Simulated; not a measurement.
# EuAl2Ga2 (I4/mmm): response to moved atoms and strain, part 2 of 2

Aim: move atoms of EuAl2Ga2 (I4/mmm) or strain its cell, and read the forces, the stress and the rise in energy.

DFT PBE with spin–orbit coupling, plane waves, PAW.

## Step 3: Strain e5 = -0.02, atoms carried along

File input.yaml:

```yaml
crystal:
  lattice:
    - [-2.1991989001, 2.1440390089, 5.5374295098]
    - [2.0888791177, -2.1440390089, 5.4945487296]
    - [2.1991989001, 2.1440390089, -5.5374295098]
  atoms:
    - { symbol: Al, position: [0.75, 0.25, 0.5] }
    - { symbol: Al, position: [0.25, 0.75, 0.5] }
    - { symbol: Eu, position: [0.0, 0.0, 0.0], spin: 6.96, spin_axis: [0.0, 0.0, 1.0] }
    - { symbol: Ga, position: [0.6134723743, 0.6134723743, 0.0] }
    - { symbol: Ga, position: [0.3865276257, 0.3865276257, 0.0] }
basis:
  ecutwfc: 420
  ecutrho_ratio: 4
kpoints:
  mp_grid: { grid: [10, 10, 10] }
hamiltonian:
  xc: pbe
scf:
  occupations: { method: gaussian, width: 0.05 }
output:
  forces: true
  stress: true
  eigenvalues: true
  populations: true
  hubbard: { sites: [{ species: Eu, l: f }] }
magnetization:
  noncollinear: true
  spin_orbit: true
```

Run with:

```console
$ dft run input.yaml --threads 4 --pin off --max-ram 7168MiB --backend cpu --events-out ev --progress --plain --runs-dir out
```

Output:

```text
Warning: output.stress: scf.convergence.dr2_threshold = 1e-7 eV (the SCF's general default) is looser than the 5e-10 eV advised for a printed stress (1e-10 eV for each atom of the cell: 5). What an SCF threshold leaves in a stress goes as its square root, and in the free energy as the threshold itself, and one threshold admits the most on a small cell: of the crystals measured, under no hybrid functional and no lock of the moments, on runs that ended without the residual-converged pass, on stresses that held no estimate of that error, the worst erred by over 100 MPa in a component at 1e-7 eV an atom and by under 5 at 1e-10. Set scf.convergence.dr2_threshold to 5e-10 eV or tighter. The threshold is an SCF's pass mark: one that does not reach it within its budget of iterations ends unconverged, or closes short of it on a stop that the run arms, and scf.convergence.dr2_threshold's page says what that costs each kind of run
Warning: RAYON_NUM_THREADS=4 ignored (pool sized by the plan → 4); use --threads N
basis.fft_grid_basis auto: the FFT boxes are laid along the combinations [[1, 0, 1], [0, 1, 1], [0, -1, 0]] of the cell's own vectors, 4.288, 4.288 and 6.257 Å long. The dense box has 30×30×45 points. Along the cell's own vectors, as sized, it would have 45×45×45, 2.25 times as many. basis.fft_grid_basis: typed keeps the cell's own vectors: state it where this run's energies or levels are differenced outside the engine with another run's, or held beside a run that keeps those vectors.
Eu: projections on atomic orbitals take those of the free atom [Kr 4d10] 4f7 5s2 5p6 5d0 6s2, of charge +0.00 (hamiltonian.pseudopotentials.projection_atoms); the dataset's partial waves leave at most 9.9e-4 of an orbital's norm unspanned inside its sphere
band count auto-derived: 64, from the close of a first SCF at 60 (N_el = 49.0; filled up to band 49; 60 by the electrons, moments and atoms)
Engine: dft, x86_64-unknown-linux-gnu
Pseudopotentials: kind: paw_fr
Pseudopotential: Al, paw_fr, valence charge 3, recommended cutoff 420 eV (normal), Al.paw#standard-fr
Pseudopotential: Eu, paw_fr, valence charge 17, recommended cutoff 420 eV (normal), Eu.paw#standard-fr
Pseudopotential: Ga, paw_fr, valence charge 13, recommended cutoff 420 eV (normal), Ga.paw#standard-fr
Functional definition: PBE
  parameter kappa = 0.804
  parameter beta = 0.06672455060314922
  exchange = pbe_x(kappa = kappa, mu = beta*pi^2/3)
  correlation = pbe_c(beta = beta)
Crystal: 5 atoms, lattice volume = 101.416 Å³
Basis set: ecut = 420 eV, 1991 PW (Γ), FFT grids on a1+a3, a2+a3, −a2, exchange–correlation on 60×60×90 points (8 copies of the dense FFT grid, shifted against one another)
Bands: 60, of which v1, the nominal top of the filled ones, is band 49 counted from 1 (48 counted from 0)
Symmetry: 2 space group operations + 2 with time reversal
Magnetic group: BNS 12.62 (UNI 69), of the structure as read, at distance tolerance 4.7e-5 Å
k-points: 282 of 1000 (time reversal used)
Projection manifold: j_resolved (fully-relativistic pseudo-atomic orbitals)
Non-local potential: Al, projectors of the file, l = 0: 2, l = 1: 4, l = 2: 2
Non-local potential: Eu, projectors of the file, l = 0: 3, l = 1: 4, l = 2: 4, l = 3: 6
Non-local potential: Ga, projectors of the file, l = 0: 2, l = 1: 4, l = 2: 6, l = 3: 2
PAW form: soft (Blöchl's): semilocal exchange-correlation on the pseudo side does not see the compensation charge
PAW one-centre angular grid: Al, 110 points (default); XC on 64 Gauss nodes
PAW one-centre angular grid: Eu, 590 points (default); XC on 64 Gauss nodes
PAW one-centre angular grid: Ga, 590 points (default); XC on 64 Gauss nodes
Initial density: superposition of atomic densities (chi_scale 0.1, normalization cell)
Starting moments: Σ|m| = 6.96 μB on 1 of 5 sites
Initial wavefunctions: pseudopotential atomic-orbital guess
Functional: x = pbe(κ = 0.804, μ = 0.2195149727645171), c = pbe(β = 0.06672455060314922)
SCF iter   1: F=—  HF=-17417.133899 eV  |F-HF|=—  |Δ(HF+E_count)|=         —  Δρ=3.40e-1  dr2=2.78e0  dr2_m=2.69e1  ethr=3.10e-3  |M|=7.23e0 ∫|m|=7.43e0 μB  |m|>n=0.0e0 m-floor=0.0e0 τ_xc=3.3e-15 mc-row=0.0e0  β_m=1.00  ⟨swp⟩=7.0  Hψ=90087  notcnv=0  defer=5
preconditioner: auto → Kerker (q_TF=auto, 2.417 Å⁻¹)  [metal: Δε(μ)=0.002 eV  Ē_g=11.232 eV  σ=0.050 eV  W_gap=0.03  n_scr=32 (ndim 8)  ℏωp=25.3 eV  f_vac=0.000  D(μ)=1.83/eV (n_scr^D=10)]
spin=Noncollinear: Kerker preconditioning applied to the charge; magnetization (m_x, m_y, m_z) channels mix plain (no charge-response kernel on spin).
SCF iter   2: F=—  HF=-17411.167014 eV  |F-HF|=—  |Δ(HF+E_count)|=    5.97e0  Δρ=2.70e-2  dr2=3.52e-1  dr2_m=1.70e-1  ethr=3.10e-3  |M|=6.91e0 ∫|m|=7.10e0 μB  |m|>n=1.2e-3 m-floor=1.3e-3 τ_xc=7.0e-4 mc-row=1.3e-3  β_m=0.30  ⟨swp⟩=3.9  Hψ=51170  notcnv=0  defer=1369
SCF iter   3: F=—  HF=-17415.084254 eV  |F-HF|=—  |Δ(HF+E_count)|=    3.92e0  Δρ=3.10e-2  dr2=5.11e-1  dr2_m=2.23e-1  ethr=7.19e-4  |M|=7.00e0 ∫|m|=7.20e0 μB  |m|>n=5.2e-4 m-floor=5.7e-4 τ_xc=9.5e-4 mc-row=5.7e-4  β_m=1.00  ⟨swp⟩=2.3  Hψ=34878  notcnv=0  defer=1359
SCF iter   4: F=—  HF=-17416.513601 eV  |F-HF|=—  |Δ(HF+E_count)|=    1.43e0  Δρ=1.23e-1  dr2=1.59e1  dr2_m=3.41e0  ethr=7.19e-4  |M|=5.68e0 ∫|m|=5.91e0 μB  |m|>n=4.2e-4 m-floor=4.2e-4 τ_xc=1.0e-3 mc-row=4.2e-4  β_m=0.30  ⟨swp⟩=5.1  Hψ=37096  notcnv=0  defer=1377
SCF iter   5: F=—  HF=-17417.722260 eV  |F-HF|=—  |Δ(HF+E_count)|=    1.21e0  Δρ=1.39e-2  dr2=2.09e-1  dr2_m=4.35e-2  ethr=7.19e-4  |M|=6.80e0 ∫|m|=6.95e0 μB  |m|>n=2.5e-5 m-floor=2.5e-5 τ_xc=9.7e-4 mc-row=2.5e-5  β_m=1.00  ⟨swp⟩=4.2  Hψ=37281  notcnv=0  defer=1117
SCF iter   6: F=—  HF=-17418.184934 eV  |F-HF|=—  |Δ(HF+E_count)|=   4.63e-1  Δρ=2.30e-2  dr2=1.90e-1  dr2_m=1.23e-1  ethr=4.26e-4  |M|=6.99e0 ∫|m|=7.15e0 μB  |m|>n=0.0e0 m-floor=0.0e0 τ_xc=1.1e-3 mc-row=0.0e0  β_m=1.00  ⟨swp⟩=3.5  Hψ=33400  notcnv=0  defer=1129
SCF iter   7: F=—  HF=-17418.600229 eV  |F-HF|=—  |Δ(HF+E_count)|=   4.15e-1  Δρ=1.13e-2  dr2=1.22e-1  dr2_m=1.78e-2  ethr=3.87e-4  |M|=6.98e0 ∫|m|=7.14e0 μB  |m|>n=0.0e0 m-floor=0.0e0 τ_xc=1.1e-3 mc-row=0.0e0  β_m=1.00  ⟨swp⟩=2.1  Hψ=34740  notcnv=0  defer=1223
SCF iter   8: F=—  HF=-17418.874317 eV  |F-HF|=—  |Δ(HF+E_count)|=   2.74e-1  Δρ=2.31e-3  dr2=5.94e-4  dr2_m=1.24e-3  ethr=2.50e-4  |M|=6.92e0 ∫|m|=7.07e0 μB  |m|>n=0.0e0 m-floor=0.0e0 τ_xc=1.0e-3 mc-row=0.0e0  β_m=0.30  ⟨swp⟩=3.2  Hψ=32896  notcnv=0  defer=1243
Mixer restart at iter 8: flushing history
spin-set hold released at iteration 8 (site moments contracting): the magnetisation degrees of freedom join the quasi-Newton model from the next iteration; the mixer history was flushed
SCF iter   9: F=—  HF=-17418.980102 eV  |F-HF|=—  |Δ(HF+E_count)|=   1.06e-1  Δρ=2.40e-3  dr2=5.57e-3  dr2_m=5.99e-4  ethr=1.21e-6  |M|=6.93e0 ∫|m|=7.09e0 μB  |m|>n=0.0e0 m-floor=0.0e0 τ_xc=9.9e-4 mc-row=0.0e0  β_m=0.65  ⟨swp⟩=3.1  Hψ=35161  notcnv=0  defer=1229
[... 10 lines left out ...]
SCF iter  20: F=—  HF=-17419.084916 eV  |F-HF|=—  |Δ(HF+E_count)|=   1.13e-5  Δρ=9.77e-5  dr2=7.33e-7  dr2_m=2.84e-6  ethr=6.10e-9  |M|=6.93e0 ∫|m|=7.08e0 μB  |m|>n=0.0e0 m-floor=0.0e0 τ_xc=1.0e-3 mc-row=0.0e0  β_m=0.79  ⟨swp⟩=6.5  Hψ=71367  notcnv=0  defer=1164
SCF iter  21: F=—  HF=-17419.084919 eV  |F-HF|=—  |Δ(HF+E_count)|=   3.21e-6  Δρ=9.05e-5  dr2=8.57e-6  dr2_m=1.59e-6  ethr=1.50e-9  |M|=6.93e0 ∫|m|=7.08e0 μB  |m|>n=0.0e0 m-floor=0.0e0 τ_xc=9.8e-4 mc-row=0.0e0  β_m=0.75  ⟨swp⟩=5.5  Hψ=60212  notcnv=0  defer=1164
SCF iter  22: F=—  HF=-17419.084920 eV  |F-HF|=—  |Δ(HF+E_count)|=   1.21e-6  Δρ=2.08e-5  dr2=3.81e-7  dr2_m=1.12e-7  ethr=1.50e-9  |M|=6.93e0 ∫|m|=7.08e0 μB  |m|>n=0.0e0 m-floor=0.0e0 τ_xc=9.8e-4 mc-row=0.0e0  β_m=0.74  ⟨swp⟩=6.1  Hψ=66632  notcnv=0  defer=1164
SCF iter  23: F=—  HF=-17419.084920 eV  |F-HF|=—  |Δ(HF+E_count)|=   4.89e-7  Δρ=3.23e-5  dr2=7.74e-7  dr2_m=2.56e-7  ethr=7.77e-10  |M|=6.93e0 ∫|m|=7.08e0 μB  |m|>n=0.0e0 m-floor=0.0e0 τ_xc=9.8e-4 mc-row=0.0e0  β_m=0.87  ⟨swp⟩=6.7  Hψ=77727  notcnv=0  defer=1164  recentre
SCF iter  24: F=—  HF=-17419.084919 eV  |F-HF|=—  |Δ(HF+E_count)|=   3.26e-7  Δρ=1.32e-5  dr2=1.02e-7  dr2_m=2.73e-8  ethr=7.77e-10  |M|=6.93e0 ∫|m|=7.08e0 μB  |m|>n=0.0e0 m-floor=0.0e0 τ_xc=9.7e-4 mc-row=0.0e0  β_m=0.80  ⟨swp⟩=6.4  Hψ=70656  notcnv=0  defer=1175
SCF iter  25: F=-17419.084920 eV  HF=-17419.084920 eV  |F-HF|=5.36e-8  |Δ(HF+E_count)|=   5.33e-7  Δρ=7.61e-6  dr2=4.53e-8  dr2_m=1.22e-8  ethr=2.04e-10  |M|=6.93e0 ∫|m|=7.08e0 μB  |m|>n=0.0e0 m-floor=0.0e0 τ_xc=9.7e-4 mc-row=0.0e0  ⟨swp⟩=28.7  Hψ=175905  notcnv=0
SCF 1, on 60 bands, converged in 25 iterations: F = -17419.084920 eV; the run's SCF on all bands comes behind
The result of the SCF on 60 bands, without a stress, told ahead of the SCF on all bands, whose result is the run's:
SCF converged after 25 iterations
Magnetization: |M| = 6.9291 μB,  M = (+2.7253, -0.0000, +6.3706) μB
Absolute magnetization: 7.0837 μB (∫|m|, with the PAW one-centre terms)
Moment direction: turned by 0.4039 rad
  site 0: m = (-0.0039, +0.0000, -0.0094) μB, |m| = 0.0101 μB  (R = 1.07 Å)
  site 1: m = (-0.0039, +0.0000, -0.0094) μB, |m| = 0.0101 μB  (R = 1.07 Å)
  site 2: m = (+2.6402, -0.0000, +6.1716) μB, |m| = 6.7126 μB  (R = 1.35 Å)
  site 3: m = (-0.0028, -0.0000, -0.0065) μB, |m| = 0.0071 μB  (R = 1.03 Å)
  site 4: m = (-0.0028, -0.0000, -0.0065) μB, |m| = 0.0071 μB  (R = 1.03 Å)
Free energy (F): -17419.084920 eV
Harris-Foulkes:  -17419.084920 eV  (|F-HF|=5.36e-8)
Internal energy: -17419.082230 eV  (E = F + TS)
E sigma→0 (E₀):  -17419.083575 eV
Entropy (-TS):   -0.002690 eV (-0.538 meV/atom)
Fermi energy:    10.249272 eV
--- Per-component energies (eV) ---
  E_band       = -56.898919
  E_kinetic    = 633.032439
  E_local      = -6253.544457  (includes V_loc(G=0)·N_el)
  E_nonlocal   = 1331.536873
  E_hartree    = 2825.645324
  E_xc         = -398.375626
  E_vxc        = -381.365391  (∫ρ·V_xc dr)
  E_paw        = -11300.364401  (= ΣΔE_a)
  E_vpaw       = -1037.838760  (= ΣTr[D̂ρ^β])
  E_aug_tail   = -0.000218  (compensation charges beyond the density's cutoff)
  E_ewald      = -4257.012163
  E_smearing   = -0.002690  (= −TS)
  E_closure    = 0.000000  (closes the sum)
  Σ components = -17419.084920   (vs F -17419.084920, Δ=0.00e0)
--- Forces (eV/Å), atoms counted from 1 ---
  atom   1  Al     0.09466909     0.00000000     0.00328877
  atom   2  Al    -0.09466909    -0.00000000    -0.00328877
  atom   3  Eu     0.00000000     0.00000000     0.00000000
  atom   4  Ga    -0.03809135     0.00000000    -0.00657426
  atom   5  Ga     0.03809135    -0.00000000     0.00657426
  max |Σ_I F_I| component: 0.00e0 eV/Å
--- Band table (eV; the first three rows and the last of 282) ---
  k-point 0: bands = ["-31.1891", "-28.1673", "-12.1599", "-11.4738", "-8.8219", "-7.7706", "-7.1972", "-6.6488", "-5.0358", "-5.0344", "-4.9656", "-4.9639", "-4.9545", "-4.9529", "-4.9444", "-4.9436", "-4.5566", "-4.5561", "-4.5547", "-4.5520", "-4.4983", "-4.4976", "-4.4669", "-4.4667", "-4.4440", "-4.4421", "-4.4100", "-4.4063", "-0.1699", "-0.1158", "4.3930", "4.4331", "5.0011", "5.1252", "7.7861", "7.8174", "7.8644", "7.8943", "9.0537", "9.3177", "9.3766", "9.5824", "9.6287", "9.6536", "9.6949", "9.7742", "9.8457", "10.1032", "10.1840", "10.3773", "10.6071", "10.6877", "10.7829", "10.8426", "10.9947", "13.0699", "13.0820", "13.5544", "13.8691", "14.0995"]
[... 3 lines left out ...]
Bands: 64, of which v1, the nominal top of the filled ones, is band 49 counted from 1 (48 counted from 0)
Projection manifold: j_resolved (fully-relativistic pseudo-atomic orbitals)
Initial density: handed on by an earlier stage of this run
Starting moments: Σ|m| = 6.96 μB on 1 of 5 sites; this step starts from the density that it was given
iter 1 solved again at ethr=1.41e-6 eV; its pass at ethr=3.10e-3 eV (dr2=6.93e-4 eV) is discarded
SCF iter   1: F=—  HF=-17419.084879 eV  |F-HF|=—  |Δ(HF+E_count)|=         —  Δρ=8.68e-6  dr2=8.41e-8  dr2_m=1.65e-8  ethr=1.41e-6  |M|=6.93e0 ∫|m|=7.08e0 μB  |m|>n=0.0e0 m-floor=0.0e0 τ_xc=9.7e-4 mc-row=0.0e0  β_m=0.30  ⟨swp⟩=3.1  Hψ=144038  notcnv=0
eigensolver tolerance schedule: the retry pair's looser diagonalisation over-reported the residual by 8238.56 of it (diagonalisation noise at an unbounded share of the residual, at the tolerance the schedule requests for it); recorded, not acted on — ethr = c·dr2/N_el stays at c = 1.0e-1
preconditioner: auto → Kerker (q_TF=auto, 2.417 Å⁻¹)  [metal: Δε(μ)=0.002 eV  Ē_g=12.747 eV  σ=0.050 eV  W_gap=0.02  n_scr=32 (ndim 8)  ℏωp=25.3 eV  f_vac=0.000  D(μ)=2.15/eV (n_scr^D=10)]
spin=Noncollinear: Kerker preconditioning applied to the charge; magnetization (m_x, m_y, m_z) channels mix plain (no charge-response kernel on spin).
SCF iter   2: F=—  HF=-17419.084920 eV  |F-HF|=—  |Δ(HF+E_count)|=   4.09e-5  Δρ=1.04e-5  dr2=1.08e-7  dr2_m=2.89e-8  ethr=1.72e-10  |M|=6.93e0 ∫|m|=7.08e0 μB  |m|>n=0.0e0 m-floor=0.0e0 τ_xc=9.7e-4 mc-row=0.0e0  β_m=0.30  ⟨swp⟩=13.5  Hψ=118750  notcnv=0
SCF iter   3: F=-17419.084920 eV  HF=-17419.084920 eV  |F-HF|=3.54e-9  |Δ(HF+E_count)|=   9.75e-9  Δρ=2.82e-6  dr2=2.88e-9  dr2_m=2.58e-9  ethr=1.72e-10  |M|=6.93e0 ∫|m|=7.08e0 μB  |m|>n=0.0e0 m-floor=0.0e0 τ_xc=9.7e-4 mc-row=0.0e0  ⟨swp⟩=3.0  Hψ=61578  notcnv=0
SCF 2 converged in 3 iterations: F = -17419.084920 eV  dr2 = 2.88e-9
SCF converged after 28 iterations (25 of them on 60 bands)
Magnetization: |M| = 6.9290 μB,  M = (+2.7252, -0.0000, +6.3706) μB
Absolute magnetization: 7.0837 μB (∫|m|, with the PAW one-centre terms)
Moment direction: turned by 0.4039 rad
  site 0: m = (-0.0039, +0.0000, -0.0094) μB, |m| = 0.0101 μB  (R = 1.07 Å)
  site 1: m = (-0.0039, -0.0000, -0.0094) μB, |m| = 0.0101 μB  (R = 1.07 Å)
  site 2: m = (+2.6401, -0.0000, +6.1716) μB, |m| = 6.7126 μB  (R = 1.35 Å)
  site 3: m = (-0.0028, +0.0000, -0.0065) μB, |m| = 0.0071 μB  (R = 1.03 Å)
  site 4: m = (-0.0028, -0.0000, -0.0065) μB, |m| = 0.0071 μB  (R = 1.03 Å)
Free energy (F): -17419.084920 eV
Harris-Foulkes:  -17419.084920 eV  (|F-HF|=3.54e-9)
Internal energy: -17419.082229 eV  (E = F + TS)
E sigma→0 (E₀):  -17419.083575 eV
Entropy (-TS):   -0.002690 eV (-0.538 meV/atom)
Fermi energy:    10.249290 eV
--- Per-component energies (eV) ---
  E_band       = -56.898586
  E_kinetic    = 633.032486
  E_local      = -6253.534945  (includes V_loc(G=0)·N_el)
  E_nonlocal   = 1331.533407
  E_hartree    = 2825.638001
  E_xc         = -398.375960
  E_vxc        = -381.365824  (∫ρ·V_xc dr)
  E_paw        = -11300.362838  (= ΣΔE_a)
  E_vpaw       = -1037.837305  (= ΣTr[D̂ρ^β])
  E_aug_tail   = -0.000218  (compensation charges beyond the density's cutoff)
  E_ewald      = -4257.012163
  E_smearing   = -0.002690  (= −TS)
  E_closure    = 0.000000  (closes the sum)
  Σ components = -17419.084920   (vs F -17419.084920, Δ=0.00e0)
--- Forces (eV/Å), atoms counted from 1 ---
  atom   1  Al     0.09466769     0.00000000     0.00328851
  atom   2  Al    -0.09466769    -0.00000000    -0.00328851
  atom   3  Eu     0.00000000     0.00000000     0.00000000
  atom   4  Ga    -0.03809377     0.00000000    -0.00655409
  atom   5  Ga     0.03809377    -0.00000000     0.00655409
  max |Σ_I F_I| component: 6.94e-18 eV/Å
--- Stress (GPa, compression-positive) ---
        0.042794       0.000000       0.930989
        0.000000      -0.014889       0.000000
        0.930951       0.000000       0.088894
  P = ⅓ Tr σ = 0.0389 GPa (0.389 kbar)
--- Band table (eV; the first three rows and the last of 282) ---
  k-point 0: bands = ["-31.1891", "-28.1673", "-12.1599", "-11.4737", "-8.8218", "-7.7705", "-7.1972", "-6.6488", "-5.0358", "-5.0344", "-4.9656", "-4.9639", "-4.9545", "-4.9529", "-4.9445", "-4.9437", "-4.5566", "-4.5561", "-4.5547", "-4.5520", "-4.4984", "-4.4976", "-4.4670", "-4.4667", "-4.4440", "-4.4421", "-4.4101", "-4.4063", "-0.1699", "-0.1159", "4.3930", "4.4331", "5.0011", "5.1252", "7.7861", "7.8174", "7.8644", "7.8943", "9.0537", "9.3177", "9.3766", "9.5824", "9.6287", "9.6537", "9.6949", "9.7742", "9.8458", "10.1032", "10.1840", "10.3773", "10.6071", "10.6877", "10.7829", "10.8427", "10.9947", "13.0699", "13.0820", "13.5544", "13.8691", "14.0995", "14.1720", "14.2528", "14.2665", "14.3353"]
[... 3 lines left out ...]
--- Löwdin populations: 5 sites ---
  site symbol       q [e]
     0     Al      2.7015
     1     Al      2.7015
     2     Eu     16.8226
     3     Ga     13.3378
     4     Ga     13.3378
  spilling = 0.002019 (of n_electrons = 49.000000)
--- Occupation matrices: 1 shell (Löwdin-built; ε = 2.00e-2, provisional) ---
  Eu2 f_4F: site group C2h (2/m)
  Eu2 f_4F spinor Tr n = 6.8109  λ = 0.003 0.003 0.004 0.005 0.005 0.005 0.008 0.915 0.956 0.976 0.980 0.981 0.986 0.987  [7× z3 0.14 E1/2u(1.00) | xyz 0.76 E1/2u(1.00) | 6× z3 0.17 E1/2u(1.00)]
  Tr n, λ and their labels are of the run-group-symmetrised matrices; stabiliser: 4 of 8 elements of G0×{1,Θ} (closed), max defect 4.5e-15 at τ = 4.2e-3
```

It took 2.6 min on 4 threads of AMD EPYC 9R45 (Zen 5), shared host; peak memory 3 GiB.

Result: volume 20.283 Å³/atom, pressure 0.04 GPa, a metal on this mesh, spin moments in the atoms' spheres Eu 6.71 μB.

Forces on the atoms, as numbers:

| atom | x (eV/Å) | y (eV/Å) | z (eV/Å) |
| --- | --- | --- | --- |
| Al1 | 0.095 | 0.000 | 0.003 |
| Al2 | -0.095 | 0.000 | -0.003 |
| Ga4 | -0.038 | 0.000 | -0.007 |
| Ga5 | 0.038 | 0.000 | 0.007 |

## Step 4: The distortions side by side

What follows sums up all 2 parts.

| change | change of free energy (meV/atom) | largest force (eV/Å) | largest change of stress (GPa) |
| --- | --- | --- | --- |
| atom 1 (Al) moved 0.05 Å along x | 1.26 | 0.253 | 0.37 |
| strain e5 = -0.02, atoms carried along | 1.17 | 0.095 | 0.93 |

Moving atom 1 by 0.05 Å meets a restoring force of 0.253 eV/Å along the move, a force constant of about 5.1 eV/Å². The strain e5 = -0.02 changes that stress component by +0.93 GPa (compression positive), a ratio of 47 GPa; that is a secant over a finite strain with the atoms carried along, not the elastic constant. No change lowers the energy by more than 0.5 meV/atom; other distortions weren't tried. No U acts on the 4f shell, so its levels can lie too near the Fermi level.
